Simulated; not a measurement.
# C₂H₇O₂V: a spread of methods and bases

How do the results and run time of C₂H₇O₂V respond when the settings are drawn wide?

The runs use an electronic-structure code, Gaussian basis; the settings change from run to run.

### Step 1. The geometry

An earlier PBE0-D4 in a triple-zeta def2 set relaxation fixed the geometry.

SMILES `[CH3][V]([CH3])(=[O])[OH]`, 12 atoms, charge 0, spin multiplicity 1.

Atoms are counted from 1 here; the program's logs count them from 0.

Bond lengths: C1–V2 2.007 Å, C1–H6 1.092 Å, C1–H7 1.094 Å, C1–H8 1.094 Å, V2–C3 2.007 Å, V2–O4 1.555 Å, V2–O5 1.768 Å, C3–H9 1.094 Å, C3–H10 1.092 Å, C3–H11 1.094 Å, O5–H12 0.963 Å. Angles: V2–C1–H6 110.6°, V2–C1–H7 109.6°, V2–C1–H8 107.5°, H6–C1–H7 110.1°, H6–C1–H8 109.0°, H7–C1–H8 110.0°, C1–V2–C3 108.7°, C1–V2–O4 107.1°, C1–V2–O5 111.2°, C3–V2–O4 107.1°, C3–V2–O5 111.2°, O4–V2–O5 111.3°, V2–C3–H9 109.6°, V2–C3–H10 110.6°, V2–C3–H11 107.5°, H9–C3–H10 110.1°, H9–C3–H11 110.0°, H10–C3–H11 109.0° and more.

Coordinates:

```xyz
12
C2H7O2V
C    -1.6894    0.1547    0.2103
V     0.1601    0.4314   -0.5178
C     1.3048   -1.1266    0.0204
O     0.0500    0.4039   -2.0683
O     0.8488    1.9571    0.0501
H    -2.3691    0.9212   -0.1677
H    -1.6610    0.1835    1.3038
H    -2.0344   -0.8267   -0.1296
H     1.4255   -1.1346    1.1079
H     2.2811   -1.0715   -0.4653
H     0.7949   -2.0382   -0.3063
H     0.9657    2.0904    0.9964
```

### Step 2. BHLYP/def2-SVP

This run has charge -1, multiplicity 2, finite nuclei, D3(BJ) dispersion, high accuracy.

in.yaml

```yaml
crystal:
  periodic: [false, false, false]
  atoms:
    - {symbol: C, position_ang: [-1.689431, 0.154740, 0.210320]}
    - {symbol: V, position_ang: [0.160087, 0.431366, -0.517762]}
    - {symbol: C, position_ang: [1.304805, -1.126573, 0.020420]}
    - {symbol: O, position_ang: [0.049974, 0.403936, -2.068299]}
    - {symbol: O, position_ang: [0.848787, 1.957133, 0.050143]}
    - {symbol: H, position_ang: [-2.369056, 0.921168, -0.167694]}
    - {symbol: H, position_ang: [-1.660972, 0.183509, 1.303788]}
    - {symbol: H, position_ang: [-2.034352, -0.826713, -0.129556]}
    - {symbol: H, position_ang: [1.425526, -1.134583, 1.107918]}
    - {symbol: H, position_ang: [2.281144, -1.071502, -0.465264]}
    - {symbol: H, position_ang: [0.794942, -2.038209, -0.306339]}
    - {symbol: H, position_ang: [0.965746, 2.090429, 0.996429]}
basis:
  gaussian: {orbitals: def2-SVP, nuclear_model: gaussian}
total_charge: -1
magnetization: {spin_polarized: true, initial_magnetization: 1}
hamiltonian: {xc: {name: BHLYP}, dispersion: d3bj}
accuracy: high
output: {forces: true}
```

Command:

```bash
dft run in.yaml --threads 4 --pin off --events-out ev --progress --plain --max-ram 11315MiB
```

Standard output:

```text
Functional definition: BHLYP
  name "BHLYP"
  cite "Becke, J. Chem. Phys. 98, 1372 (1993) doi:10.1063/1.464304"
  cite "Becke, Phys. Rev. A 38, 3098 (1988) doi:10.1103/PhysRevA.38.3098"
  cite "Lee, Yang & Parr, Phys. Rev. B 37, 785 (1988) doi:10.1103/PhysRevB.37.785"
  parameter a = 0.5
  exchange = (1 - a)*b88_x + a*exact_x
  correlation = lyp_c
2971 factors; integrals over basis functions are off by at most 8.8e-9 eV
mean field evaluation 1: about -31947.3853 eV, gradient 5.2e1 eV
mean field evaluation 2: about -31841.2271 eV, gradient 2.0e2 eV
mean field evaluation 4: about -31958.1574 eV, gradient 1.1e1 eV
mean field evaluation 8: about -31958.7288 eV, gradient 8.7e-1 eV
mean field evaluation 16: about -31958.7396 eV, gradient 1.2e-2 eV
mean field evaluation 32: about -31958.7396 eV, gradient 1.1e-4 eV
mean field -31958.73956911 eV, -1174.4620167531 hartree, gradient 8.1e-8 eV, S^2 0.759383; 2 other end points of the search recorded, 0 dependent functions left out
the calculation of the forces begins
reference -31958.73960548 eV, -1174.4620180895 hartree; 30, 29 occupied and 92, 93 virtual orbitals, 2971 factors
Total energy: -31959.09777490 eV, -1174.4751805731 hartree
Atom 0 at    -1.689431     0.154740     0.210320 Å, force    -0.738679    -0.438903     0.382280 eV/Å
Atom 1 at     0.160087     0.431366    -0.517762 Å, force     0.316776     0.908950    -1.132365 eV/Å
Atom 2 at     1.304805    -1.126573     0.020420 Å, force     0.228784    -0.855794     0.320558 eV/Å
Atom 3 at     0.049974     0.403936    -2.068299 Å, force    -0.352102    -0.568466    -1.715631 eV/Å
Atom 4 at     0.848787     1.957133     0.050143 Å, force     0.743485     1.484897     1.705938 eV/Å
Atom 5 at    -2.369056     0.921168    -0.167694 Å, force    -0.207383     0.115965     0.058305 eV/Å
Atom 6 at    -1.660972     0.183509     1.303788 Å, force    -0.248545    -0.071344     0.223278 eV/Å
Atom 7 at    -2.034352    -0.826713    -0.129556 Å, force    -0.242129    -0.078056     0.167599 eV/Å
Atom 8 at     1.425526    -1.134583     1.107918 Å, force     0.142739    -0.238112     0.198594 eV/Å
Atom 9 at     2.281144    -1.071502    -0.465264 Å, force     0.231931    -0.071658     0.030311 eV/Å
Atom 10 at     0.794942    -2.038209    -0.306339 Å, force     0.128569    -0.236279     0.144430 eV/Å
Atom 11 at     0.965746     2.090429     0.996429 Å, force    -0.003445     0.048800    -0.383295 eV/Å
Dipole moment:     0.073430     0.076585     0.640906 e Å
```

It took 15 s on 4 threads of Intel Xeon Platinum 8488C, shared host; peak memory 0.94 GiB.

Largest force 2.381 eV/Å, ⟨S²⟩ 0.759.

### Step 3. SVWN5/6-31G

Options: coordinates scaled by 0.92, a grid of angular degree 23, finite nuclei, the search for lower states set to light.

in.yaml

```yaml
crystal:
  periodic: [false, false, false]
  atoms:
    - {symbol: C, position_ang: [-1.554276, 0.142360, 0.193494]}
    - {symbol: V, position_ang: [0.147280, 0.396857, -0.476341]}
    - {symbol: C, position_ang: [1.200420, -1.036447, 0.018786]}
    - {symbol: O, position_ang: [0.045976, 0.371621, -1.902835]}
    - {symbol: O, position_ang: [0.780884, 1.800562, 0.046131]}
    - {symbol: H, position_ang: [-2.179532, 0.847474, -0.154278]}
    - {symbol: H, position_ang: [-1.528094, 0.168829, 1.199485]}
    - {symbol: H, position_ang: [-1.871604, -0.760576, -0.119191]}
    - {symbol: H, position_ang: [1.311484, -1.043816, 1.019284]}
    - {symbol: H, position_ang: [2.098652, -0.985782, -0.428043]}
    - {symbol: H, position_ang: [0.731347, -1.875153, -0.281832]}
    - {symbol: H, position_ang: [0.888486, 1.923195, 0.916715]}
basis:
  gaussian: {orbitals: 6-31G, final_grid: {core_spheres: 8, valence_spheres: 7, degree: 23}, nuclear_model: gaussian}
hamiltonian: {xc: {name: SVWN5}}
scf: {lower_state_search: light}
```

Launched as before.

Standard output:

```text
Functional definition: SVWN5
  name "SVWN5"
  cite "Dirac, Proc. Camb. Phil. Soc. 26, 376 (1930) doi:10.1017/S0305004100016108"
  cite "Slater, Phys. Rev. 81, 385 (1951) doi:10.1103/PhysRev.81.385"
  cite "Vosko, Wilk & Nusair, Can. J. Phys. 58, 1200 (1980) doi:10.1139/p80-159"
  exchange = slater_x
  correlation = vwn5_c
1030 factors; integrals over basis functions are off by at most 3.5e-4 eV
mean field evaluation 1: about -31833.0360 eV, gradient 1.1e2 eV
mean field evaluation 2: about -31529.6494 eV, gradient 4.4e2 eV
mean field evaluation 4: about -31844.9106 eV, gradient 9.5e1 eV
mean field evaluation 8: about -31858.0700 eV, gradient 2.3e0 eV
mean field evaluation 16: about -31858.0729 eV, gradient 1.0e-3 eV
mean field -31858.07293660 eV, -1170.7625862425 hartree, gradient 2.7e-5 eV, S^2 0.000000; 0 other end points of the search recorded, 0 dependent functions left out
reference -31858.07301279 eV, -1170.7625890425 hartree; 29, 29 occupied and 50, 50 virtual orbitals, 1030 factors
Total energy: -31858.07301279 eV, -1170.7625890425 hartree
```

Wall time 0.6 s (4 threads of Intel Xeon Platinum 8488C, shared host).

### Step 4. RPA/cc-pVDZ

Set apart from the defaults: the search for lower states set to off.

in.yaml

```yaml
crystal:
  periodic: [false, false, false]
  atoms:
    - {symbol: C, position_ang: [-1.689431, 0.154740, 0.210320]}
    - {symbol: V, position_ang: [0.160087, 0.431366, -0.517762]}
    - {symbol: C, position_ang: [1.304805, -1.126573, 0.020420]}
    - {symbol: O, position_ang: [0.049974, 0.403936, -2.068299]}
    - {symbol: O, position_ang: [0.848787, 1.957133, 0.050143]}
    - {symbol: H, position_ang: [-2.369056, 0.921168, -0.167694]}
    - {symbol: H, position_ang: [-1.660972, 0.183509, 1.303788]}
    - {symbol: H, position_ang: [-2.034352, -0.826713, -0.129556]}
    - {symbol: H, position_ang: [1.425526, -1.134583, 1.107918]}
    - {symbol: H, position_ang: [2.281144, -1.071502, -0.465264]}
    - {symbol: H, position_ang: [0.794942, -2.038209, -0.306339]}
    - {symbol: H, position_ang: [0.965746, 2.090429, 0.996429]}
basis:
  gaussian: {orbitals: cc-pVDZ}
hamiltonian: {xc: {name: HF}}
correlation: {method: rpa}
scf: {lower_state_search: off}
```

Same command.

Standard output:

```text
Functional definition: HF
  name "HF"
  cite "Fock, Z. Phys. 61, 126 (1930) doi:10.1007/BF01340294"
  parent pbe
  exchange = exact_x
  correlation = 0
these checks for a lower state are left out or cut short: stability, starts, cluster_reference, orbital_swaps, neighbouring_geometries, increment
1289 factors; integrals over basis functions are off by at most 1.4e-3 eV
mean field evaluation 1: about -31887.7242 eV, gradient 8.1e1 eV
mean field evaluation 2: about -31887.7734 eV, gradient 8.1e1 eV
mean field evaluation 4: about -31900.8815 eV, gradient 2.0e1 eV
mean field evaluation 8: about -31901.7534 eV, gradient 5.5e-1 eV
mean field -31901.76043345 eV, -1172.3680721395 hartree, gradient 7.2e-6 eV, S^2 0.000000; 0 other end points of the search recorded, 0 dependent functions left out
9 core orbitals not correlated: weight in the atoms' cores, before any rotation towards them, 1.000 or more for the frozen orbitals, at most 0.000 for the correlated occupied ones
reference -31901.76043345 eV, -1172.3680721395 hartree; 20, 20 occupied and 105, 105 virtual orbitals, 1289 factors
Total energy: -31935.07699013 eV, -1173.5924330146 hartree
Checks for a lower state left out: stability, starts, cluster_reference, orbital_swaps, neighbouring_geometries, increment
```

It took 1.4 s on 4 threads of Intel Xeon Platinum 8488C, shared host.

### Step 5. r2SCAN50/6-31G*

Options: charge -1, multiplicity 2, D4 dispersion.

in.yaml: that of step 4 with these lines changed.

```diff
@@ -16,5 +16,6 @@
 basis:
-  gaussian: {orbitals: cc-pVDZ}
-hamiltonian: {xc: {name: HF}}
-correlation: {method: rpa}
-scf: {lower_state_search: off}
+  gaussian: {orbitals: "6-31G*"}
+total_charge: -1
+magnetization: {spin_polarized: true, initial_magnetization: 1}
+hamiltonian: {xc: {name: r2SCAN50}, dispersion: d4}
+output: {forces: true}
```

The command is unchanged.

Standard output:

```text
Functional definition: r2SCAN50
  name "r2SCAN50"
  cite "Bursch, Neugebauer, Ehlert & Grimme, J. Chem. Phys. 156, 134105 (2022) doi:10.1063/5.0086040"
  cite "Furness, Kaplan, Ning, Perdew & Sun, J. Phys. Chem. Lett. 11, 8208 (2020) doi:10.1021/acs.jpclett.0c02405"
  cite "Furness, Kaplan, Ning, Perdew & Sun, J. Phys. Chem. Lett. 11, 9248 (2020) doi:10.1021/acs.jpclett.0c03077"
  parent r2scan
  parameter a = 0.5
  parameter k0 = 0.174
  parameter k1 = 0.065
  parameter a1 = 4.9479
  exchange = (1 - a)*r2scan_x(k0 = k0, k1 = k1, a1 = a1) + a*exact_x
  correlation = r2scan_c
1148 factors; integrals over basis functions are off by at most 1.0e-3 eV
mean field evaluation 1: about -31949.8753 eV, gradient 5.4e1 eV
mean field evaluation 2: about -31792.5233 eV, gradient 2.5e2 eV
mean field evaluation 4: about -31961.6428 eV, gradient 1.1e1 eV
mean field evaluation 8: about -31962.1821 eV, gradient 4.6e-1 eV
mean field evaluation 16: about -31962.1871 eV, gradient 7.2e-3 eV
mean field evaluation 32: about -31962.1871 eV, gradient 1.3e-4 eV
mean field -31962.18708688 eV, -1174.5887106943 hartree, gradient 1.7e-5 eV, S^2 0.762088; 2 other end points of the search recorded, 0 dependent functions left out
the calculation of the forces begins
reference -31962.18711145 eV, -1174.5887115971 hartree; 30, 29 occupied and 80, 81 virtual orbitals, 1148 factors
Total energy: -31962.27428559 eV, -1174.5919151876 hartree
Atom 0 at    -1.689431     0.154740     0.210320 Å, force    -0.613334    -0.396852     0.327425 eV/Å
Atom 1 at     0.160087     0.431366    -0.517762 Å, force     0.271534     0.789096    -1.036136 eV/Å
Atom 2 at     1.304805    -1.126573     0.020420 Å, force     0.167313    -0.733985     0.277417 eV/Å
Atom 3 at     0.049974     0.403936    -2.068299 Å, force    -0.352035    -0.574408    -1.674524 eV/Å
Atom 4 at     0.848787     1.957133     0.050143 Å, force     0.723294     1.435984     1.717525 eV/Å
Atom 5 at    -2.369056     0.921168    -0.167694 Å, force    -0.084783    -0.087690     0.171680 eV/Å
Atom 6 at    -1.660972     0.183509     1.303788 Å, force    -0.326982    -0.100673    -0.004740 eV/Å
Atom 7 at    -2.034352    -0.826713    -0.129556 Å, force    -0.205540     0.148160     0.275597 eV/Å
Atom 8 at     1.425526    -1.134583     1.107918 Å, force     0.150391    -0.304887    -0.034848 eV/Å
Atom 9 at     2.281144    -1.071502    -0.465264 Å, force     0.013499    -0.128626     0.166109 eV/Å
Atom 10 at     0.794942    -2.038209    -0.306339 Å, force     0.278583    -0.058543     0.244574 eV/Å
Atom 11 at     0.965746     2.090429     0.996429 Å, force    -0.021938     0.012424    -0.430077 eV/Å
Dipole moment:     0.064827     0.045633     0.714144 e Å
```

Run time: 7.5 s. Hardware: 4 threads of Intel Xeon Platinum 8488C, shared host.

Largest force 2.353 eV/Å, ⟨S²⟩ 0.762.

### Step 6. HSE06/def2-mTZVPP

Options: charge -1, multiplicity 2, restricted open-shell orbitals, D3(BJ) with three-body dispersion.

in.yaml: that of step 5 with these lines changed.

```diff
@@ -16,6 +16,6 @@
 basis:
-  gaussian: {orbitals: "6-31G*"}
+  gaussian: {orbitals: def2-mTZVPP}
 total_charge: -1
-magnetization: {spin_polarized: true, initial_magnetization: 1}
-hamiltonian: {xc: {name: r2SCAN50}, dispersion: d4}
+magnetization: {spin_polarized: false, initial_magnetization: 1}
+hamiltonian: {xc: {name: HSE06}, dispersion: d3bjatm}
 output: {forces: true}
```

Launched as before.

Standard output:

```text
Functional definition: HSE06
  name "HSE06"
  cite "Heyd, Scuseria & Ernzerhof, J. Chem. Phys. 118, 8207 (2003) doi:10.1063/1.1564060"
  cite "Krukau, Vydrov, Izmaylov & Scuseria, J. Chem. Phys. 125, 224106 (2006) doi:10.1063/1.2404663"
  cite "Heyd & Scuseria, J. Chem. Phys. 120, 7274 (2004) doi:10.1063/1.1668634"
  cite "Ernzerhof & Perdew, J. Chem. Phys. 109, 3313 (1998) doi:10.1063/1.476928"
  cite "Perdew, Burke & Ernzerhof, Phys. Rev. Lett. 77, 3865 (1996) doi:10.1103/PhysRevLett.77.3865"
  parent pbe
  parameter a = 0.25
  parameter omega = 0.11/bohr
  # The whole range is PBE's own exchange, as in plane waves. The composition of these papers is wPBEh.
  exchange = pbe_x - a*pbe_x_sr(omega) + a*exact_x_sr(omega)
  correlation = pbe_c
1475 factors; integrals over basis functions are off by at most 1.2e-3 eV
119 factors; integrals over basis functions are off by at most 2.6e-7 eV
mean field evaluation 1: about -31949.5420 eV, gradient 7.9e1 eV
mean field evaluation 2: about -31949.5448 eV, gradient 7.9e1 eV
mean field evaluation 4: about -31941.1455 eV, gradient 9.0e1 eV
mean field evaluation 8: about -31961.3696 eV, gradient 4.2e0 eV
mean field evaluation 16: about -31961.4025 eV, gradient 2.4e-3 eV
mean field evaluation 32: about -31945.6949 eV, gradient 6.5e1 eV
mean field -31961.40248796 eV, -1174.5598772156 hartree, gradient 3.7e-5 eV, S^2 0.750000; 2 other end points of the search recorded, 0 dependent functions left out
the calculation of the forces begins
reference -31961.40253795 eV, -1174.5598790530 hartree; 30, 29 occupied and 124, 125 virtual orbitals, 1475 factors
Total energy: -31961.57303183 eV, -1174.5661445875 hartree
Atom 0 at    -1.689431     0.154740     0.210320 Å, force    -0.783107    -0.411393     0.339133 eV/Å
Atom 1 at     0.160087     0.431366    -0.517762 Å, force     0.210268     0.377192     0.775115 eV/Å
Atom 2 at     1.304805    -1.126573     0.020420 Å, force     0.274510    -0.866732     0.271640 eV/Å
Atom 3 at     0.049974     0.403936    -2.068299 Å, force    -0.458738    -0.560714    -3.448997 eV/Å
Atom 4 at     0.848787     1.957133     0.050143 Å, force     0.900219     1.898114     1.389890 eV/Å
Atom 5 at    -2.369056     0.921168    -0.167694 Å, force    -0.211065     0.097557     0.064386 eV/Å
Atom 6 at    -1.660972     0.183509     1.303788 Å, force    -0.209139    -0.071857     0.153489 eV/Å
Atom 7 at    -2.034352    -0.826713    -0.129556 Å, force    -0.228993    -0.046233     0.168576 eV/Å
Atom 8 at     1.425526    -1.134583     1.107918 Å, force     0.107885    -0.206938     0.133511 eV/Å
Atom 9 at     2.281144    -1.071502    -0.465264 Å, force     0.221832    -0.087306     0.036941 eV/Å
Atom 10 at     0.794942    -2.038209    -0.306339 Å, force     0.142580    -0.204866     0.145260 eV/Å
Atom 11 at     0.965746     2.090429     0.996429 Å, force     0.033746     0.083178    -0.028943 eV/Å
Dipole moment:     0.079871     0.098666     0.593554 e Å
```

Wall time 7 s (4 threads of Intel Xeon Platinum 8488C, shared host).

Largest force 3.524 eV/Å.

### Step 7. PBE0/aug-cc-pVDZ

This run has charge +1, multiplicity 2.

in.yaml: that of step 6 with these lines changed.

```diff
@@ -16,6 +16,6 @@
 basis:
-  gaussian: {orbitals: def2-mTZVPP}
-total_charge: -1
-magnetization: {spin_polarized: false, initial_magnetization: 1}
-hamiltonian: {xc: {name: HSE06}, dispersion: d3bjatm}
+  gaussian: {orbitals: aug-cc-pVDZ}
+total_charge: 1
+magnetization: {spin_polarized: true, initial_magnetization: 1}
+hamiltonian: {xc: {name: PBE0}}
 output: {forces: true}
```

Launched as before.

Standard output:

```text
Functional definition: PBE0
  name "PBE0"
  cite "Adamo & Barone, J. Chem. Phys. 110, 6158 (1999) doi:10.1063/1.478522"
  cite "Perdew, Burke & Ernzerhof, Phys. Rev. Lett. 77, 3865 (1996) doi:10.1103/PhysRevLett.77.3865"
  parent pbe
  parameter a = 0.25
  parameter kappa = 0.804
  parameter beta = 0.06672455060314922
  exchange = (1 - a)*pbe_x(kappa = kappa, mu = beta*pi^2/3) + a*exact_x
  correlation = pbe_c(beta = beta)
2131 factors; integrals over basis functions are off by at most 1.0e-3 eV
mean field evaluation 1: about -31926.6505 eV, gradient 8.1e1 eV
mean field evaluation 2: about -31530.9380 eV, gradient 3.7e2 eV
mean field evaluation 4: about -31947.5391 eV, gradient 2.8e1 eV
mean field evaluation 8: about -31949.8368 eV, gradient 2.9e-1 eV
mean field evaluation 16: about -31949.8662 eV, gradient 1.2e-2 eV
mean field evaluation 32: about -31949.8662 eV, gradient 1.0e-5 eV
mean field -31949.86618412 eV, -1174.1359258692 hartree, gradient 1.0e-5 eV, S^2 0.768439; 6 other end points of the search recorded, 0 dependent functions left out
the calculation of the forces begins
reference -31949.86623594 eV, -1174.1359277737 hartree; 29, 28 occupied and 185, 186 virtual orbitals, 2131 factors
Total energy: -31949.86623594 eV, -1174.1359277737 hartree
Atom 0 at    -1.689431     0.154740     0.210320 Å, force    -1.873525    -0.020640     0.841672 eV/Å
Atom 1 at     0.160087     0.431366    -0.517762 Å, force     0.264439     0.769776    -1.017581 eV/Å
Atom 2 at     1.304805    -1.126573     0.020420 Å, force     1.357530    -1.403560     0.636931 eV/Å
Atom 3 at     0.049974     0.403936    -2.068299 Å, force     0.252367     0.423942     1.118296 eV/Å
Atom 4 at     0.848787     1.957133     0.050143 Å, force    -0.531728    -1.090139    -1.031493 eV/Å
Atom 5 at    -2.369056     0.921168    -0.167694 Å, force     0.157623     0.429011    -0.356737 eV/Å
Atom 6 at    -1.660972     0.183509     1.303788 Å, force     0.483730     0.146032     0.253489 eV/Å
Atom 7 at    -2.034352    -0.826713    -0.129556 Å, force     0.391235    -0.370820    -0.449961 eV/Å
Atom 8 at     1.425526    -1.134583     1.107918 Å, force    -0.197485     0.438585     0.296416 eV/Å
Atom 9 at     2.281144    -1.071502    -0.465264 Å, force     0.162993     0.425942    -0.358317 eV/Å
Atom 10 at     0.794942    -2.038209    -0.306339 Å, force    -0.583930     0.046426    -0.386760 eV/Å
Atom 11 at     0.965746     2.090429     0.996429 Å, force     0.116751     0.205446     0.454046 eV/Å
Dipole moment:    -0.170538    -0.532455     0.904244 e Å
```

It took 27 s on 4 threads of Intel Xeon Platinum 8488C, shared host; peak memory 1 GiB.

Largest force 2.054 eV/Å, ⟨S²⟩ 0.768.

(Part 1 of 2 ends here.)
